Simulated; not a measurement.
Relaxation of a periodic cell of 17 atoms, LiMg₈O₈ (host MgO, host structure Fm-3m, interstitial Li), cell charge +1, to a largest force component of 0.03 eV/Å in at most 60 steps.

These are results of DFT PBE-D3(BJ), scalar-relativistic, plane waves, PAW, not measurements. Settings: PAW set soft_1, cutoff 420 eV, k mesh 2x2x2, gaussian smearing 0.02 eV, no spin polarisation.

```xyz
17
Lattice="0.0000 4.2270 4.2270 4.2270 0.0000 4.2270 4.2270 4.2270 0.0000" Properties=species:S:1:pos:R:3
Mg 0.000 0.000 0.000
O 2.114 2.114 2.114
Mg 2.114 2.114 0.000
O 4.227 4.227 2.114
Mg 2.114 0.000 2.114
O 4.227 2.114 4.227
Mg 4.227 2.114 2.114
O 6.340 4.227 4.227
Mg 0.000 2.114 2.114
O 2.114 4.227 4.227
Mg 2.114 4.227 2.114
O 4.227 6.340 4.227
Mg 2.114 2.114 4.227
O 4.227 4.227 6.340
Mg 4.227 4.227 4.227
O 6.340 6.340 6.340
Li 1.024 3.130 3.209
```

**Question.** Where does it end, and by what steps?

**Answer.** The forces met the threshold. Limits of this set-up: coarse k mesh, charged cell in a uniform background, uncorrected. After 4 steps the energy has fallen by 1.716 eV; Mg13 moved furthest, 0.17 Å.

```
step  energy less start (eV)  largest force component (eV/Å)  accepted
   0                  0.0000                           3.069       yes
   1                 -1.1631                           1.764       yes
   2                 -1.6845                           0.272       yes
   3                 -1.7145                           0.052       yes
   4                 -1.7155                           0.017       yes
```

```xyz
17
Lattice="0.0000 4.2270 4.2270 4.2270 0.0000 4.2270 4.2270 4.2270 0.0000" Properties=species:S:1:pos:R:3
Mg -0.098 0.094 0.098
O 2.091 2.132 2.137
Mg 2.113 2.110 0.003
O 4.227 4.223 2.118
Mg 2.113 -0.001 2.115
O 4.227 2.113 4.227
Mg 4.224 2.110 2.115
O 6.337 4.223 4.227
Mg -0.098 2.015 2.020
O 2.091 4.204 4.208
Mg 2.207 4.320 2.020
O 4.246 6.359 4.208
Mg 2.207 2.015 4.325
O 4.246 4.204 6.364
Mg 4.224 4.226 4.230
O 6.337 6.340 6.345
Li 1.055 3.168 3.173
```

Whether the end is a true minimum wasn't checked by a vibrational analysis.

Time of the run: 17 s on 1 thread of Arm Neoverse V2, with other jobs on the host, peak memory 0.41 GiB.
